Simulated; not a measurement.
# TlBi2: elastic constants

The task, for TlBi2: tighten the relaxation for response calculations and compute the elastic constants.

Program: an electronic-structure code. Level of theory: DFT LDA, scalar-relativistic, plane waves, PAW. These are calculated values, not measurements.

1 further run of the same task is left out (set aside as unsound or not needed).

**Measured values to compare with.**

Bismuth forms honeycomb layers with thallium between them, and the Bi–Bi distances within and between layers are nearly equal, which the source takes as a sign of three-dimensional character [1]. Rietveld refinement of powder X-ray data gives $a = 5.68 \pm 0.02$ Å and $c = 3.37 \pm 0.01$ Å [1].

The polycrystals were made with excess Tl to offset losses, annealed at 210 °C and quenched [1]. They are metallic, with a resistivity of about 103.7 $\mu\Omega$ cm at 300 K, of which about 40 $\mu\Omega$ cm is residual [1]. Bulk superconductivity sets in at 6.2 K [1].

With superconductivity suppressed at 2 T, the specific heat below 4 K gives a Sommerfeld coefficient of 8.63 mJ/(mol K$^2$) and a Debye temperature of 104 K, against 83 K from resistivity [1]. The electron–phonon coupling, $\lambda = 1.38$, is derived from the transition temperature and specific-heat jump, with $\mu^* = 0.121$ adopted from earlier work [1]. Taken at face value, it puts the measured Sommerfeld coefficient at about 2.4 times the bare band value.

Sources

[1] "Superconductivity in TlBi$_2$ with a large Kadowaki-Woods ratio" (2022, arXiv:2204.04863)

Compared below:

“Superconductivity in TlBi2 with a large Kadowaki-Woods ratio”, 2022, arxiv:2204.04863 reports, for a ceramic of TlBi2: debye temperature 104 K; lattice constant a 5.68 ± 0.02 Å; lattice constant c 3.37 ± 0.01 Å.

The results are compared with them further down.

### 1 The system as given

It takes space group P6/mmm (No. 191, hexagonal). Conventional cell: a = 5.598 Å, b = 5.598 Å, c = 3.282 Å, α = 90.00°, β = 90.00°, γ = 120.00°. Tl (site symmetry 6/mmm) has 2 Tl at 3.28 Å and 12 Bi at 3.62 Å as nearest neighbours. Bi (site symmetry -6m2) is surrounded by 5 Bi at 3.23 to 3.28 Å and 6 Tl at 3.62 Å.

Structure file:

```cif
data_structure
_symmetry_space_group_name_H-M 'P6/mmm'
_symmetry_Int_Tables_number 191
_cell_length_a 5.5984
_cell_length_b 5.5984
_cell_length_c 3.2822
_cell_angle_alpha 90.000
_cell_angle_beta 90.000
_cell_angle_gamma 120.000
_cell_volume 89.09
loop_
_atom_site_label
_atom_site_type_symbol
_atom_site_symmetry_multiplicity
_atom_site_Wyckoff_symbol
_atom_site_fract_x
_atom_site_fract_y
_atom_site_fract_z
_atom_site_occupancy
Tl1 Tl 1 a 0.00000 0.00000 0.00000 1
Bi1 Bi 2 d 0.66667 0.33333 0.50000 1
```

It goes back to an entry of the Materials Project.

This cell was relaxed beforehand with the same method: volume 29.70 Å³/atom, gap on the mesh none (metal).

### 2 A stricter relaxation, with the smearing for a metal

Response functions are second derivatives at a minimum, so forces and stress are first brought close to zero on the mesh and occupations that the response runs use.

Contents of input.yaml:

```yaml
crystal:
  lattice:
    - [5.5983598877, 0.0, 0.0]
    - [-2.7991799438, 4.8483218823, 0.0]
    - [0.0, 0.0, 3.2822465699]
  atoms:
    - { symbol: Tl, position: [0.0, 0.0, 0.0] }
    - { symbol: Bi, position: [0.6666666667, 0.3333333333, 0.5] }
    - { symbol: Bi, position: [0.3333333333, 0.6666666667, 0.5] }
basis:
  ecutwfc: 420
kpoints:
  mp_grid: { grid: [9, 9, 12] }
hamiltonian:
  xc: lda
scf:
  occupations: { method: fermi_dirac, width: 0.15 }
output:
  forces: true
  stress: true
  eigenvalues: true
relax:
  adjacent_minimum: "off"
  f_tol: 0.001
  max_steps: 60
  cell: { stress_tol: 0.01 }
```

Launch:

```bash
$ dft run input.yaml --threads 2 --pin off --max-ram 5120MiB --backend cpu --events-out ev --progress --plain --runs-dir out
```

The program printed (excerpt; [...] marks lines left out):

```text
Warning: RAYON_NUM_THREADS=2 ignored (pool sized by the plan → 2); use --threads N
band count auto-derived: 27 (N_el = 43.0; filled up to band 22; 26 by the electrons, moments and atoms)
[...]
Pseudopotentials: kind: paw
Pseudopotential: Tl, paw, valence charge 13, recommended cutoff 420 eV (normal), Tl.paw
Pseudopotential: Bi, paw, valence charge 15, recommended cutoff 420 eV (normal), Bi.paw
Functional definition: SPW92
[...]
Crystal: 3 atoms, lattice volume = 89.089 Å³
Basis set: ecut = 420 eV, 1727 PW (Γ)
Bands: 27, of which v1, the nominal top of the filled ones, is band 22 counted from 1 (21 counted from 0)
Symmetry: 24 space group operations
Space group: P6/mmm (ITA 191), of the structure as read, at distance tolerance 4.5e-5 Å
k-points: 84 of 972
[...]
SCF iter   1: F=—  HF=-35318.432196 eV  |F-HF|=—  |Δ(HF+E_count)|=         —  Δρ=4.10e-3  dr2=1.08e-2  ethr=1.77e-3  ⟨swp⟩=6.3  Hψ=10566  notcnv=0
[...]
relax step   1: F+E_penalty+E_count = -35318.42776404 eV  Δ(F+E_penalty+E_count) = +0.000e0 eV  max|allowed force component| = 3.146e-16 eV/Å  Δτ_max = 0.0000 Å  P = +0.046 GPa  Ω = 89.089 Å³  (6 SCF iters, dr2 threshold 1.00e-7 eV, accepted)
[...]
SCF converged after 5 iterations
Free energy (F): -35318.427778 eV
[...]
E sigma→0 (E₀):  -35318.376571 eV
Entropy (-TS):   -0.102414 eV (-34.138 meV/atom)
Fermi energy:    11.293387 eV
[...]
--- Forces (eV/Å), atoms counted from 1 ---
  atom   1  Tl     0.00000000    -0.00000000     0.00000000
  atom   2  Bi    -0.00000000    -0.00000000    -0.00000000
  atom   3  Bi     0.00000000     0.00000000     0.00000000
[...]
--- Stress (GPa, compression-positive) ---
        0.000423       0.000000       0.000000
        0.000000       0.000423      -0.000000
        0.000000      -0.000000      -0.002927
  P = ⅓ Tr σ = -0.0007 GPa (-0.007 kbar)
--- Band table (eV; the first three rows and the last of 84) ---
[... band rows left out ...]
[...]
--- Relaxed structure (3 steps of the walk, 3 accepted, 1 SCFs on fresh bases) ---
  F+E_penalty+E_count = -35318.42777788 eV   max|allowed force component| = 1.850e-16 eV/Å   (the final SCF, on the basis selected at the relaxed cell)
  cell:  # Å, volume = 89.1685 Å³
    - [5.600826168152832, -2.8880263313974633e-11, -2.0117726477052253e-35]
    - [-2.800413084051405, 4.850457743815447, 1.4943856079679916e-34]
    - [1.1794764903499584e-35, 9.435811922799662e-35, 3.2822873157086385]
  atoms:
    - { symbol: Tl, position: [1.400300367173237e-34, -6.620606713341471e-36, 3.4541927797773444e-35] }
    - { symbol: Bi, position: [0.6666666666666667, 0.3333333333333333, 0.49999999999999994] }
    - { symbol: Bi, position: [0.33333333333333337, 0.6666666666666667, 0.49999999999999994] }
```

Wall time 57 s (2 threads of Intel Xeon at 2.50GHz (Skylake/Cascade Lake), shared host); peak memory 0.49 GiB.

The steps of the relaxation:

| step | E - E(step 1) (eV/cell) | largest force component (eV/Å) | pressure (GPa) | volume (Å³) |
| --- | --- | --- | --- | --- |
| 1 | 0.0000 | 0.0000 | 0.05 | 89.09 |
| 2 | 0.0000 | 0.0000 | -0.02 | 89.19 |
| 3 | 0.0000 | 0.0000 | 0.00 | 89.17 |
| 4 | 0.0000 | 0.0000 | 0.00 | 89.17 |

Step 1 is the start. Step 4 repeats the geometry before it on a plane-wave basis chosen anew for that cell, so its energy need not be comparable with the rows above.

|  | before | after | change |
| --- | --- | --- | --- |
| a (Å) | 5.598 | 5.601 | 0.0 % |
| b (Å) | 5.598 | 5.601 | 0.0 % |
| c (Å) | 3.282 | 3.282 | 0.0 % |
| volume (Å³/atom) | 29.70 | 29.72 | +0.1 % |
| shortest distance (Å) | 3.232 | 3.234 | 0.0 % |
| space group (0.01 Å) | P6/mmm | P6/mmm | same |

The run keeps the 24 symmetry operations of the start, so it could not have lowered the symmetry.

(Continued in part 2 of 2.)
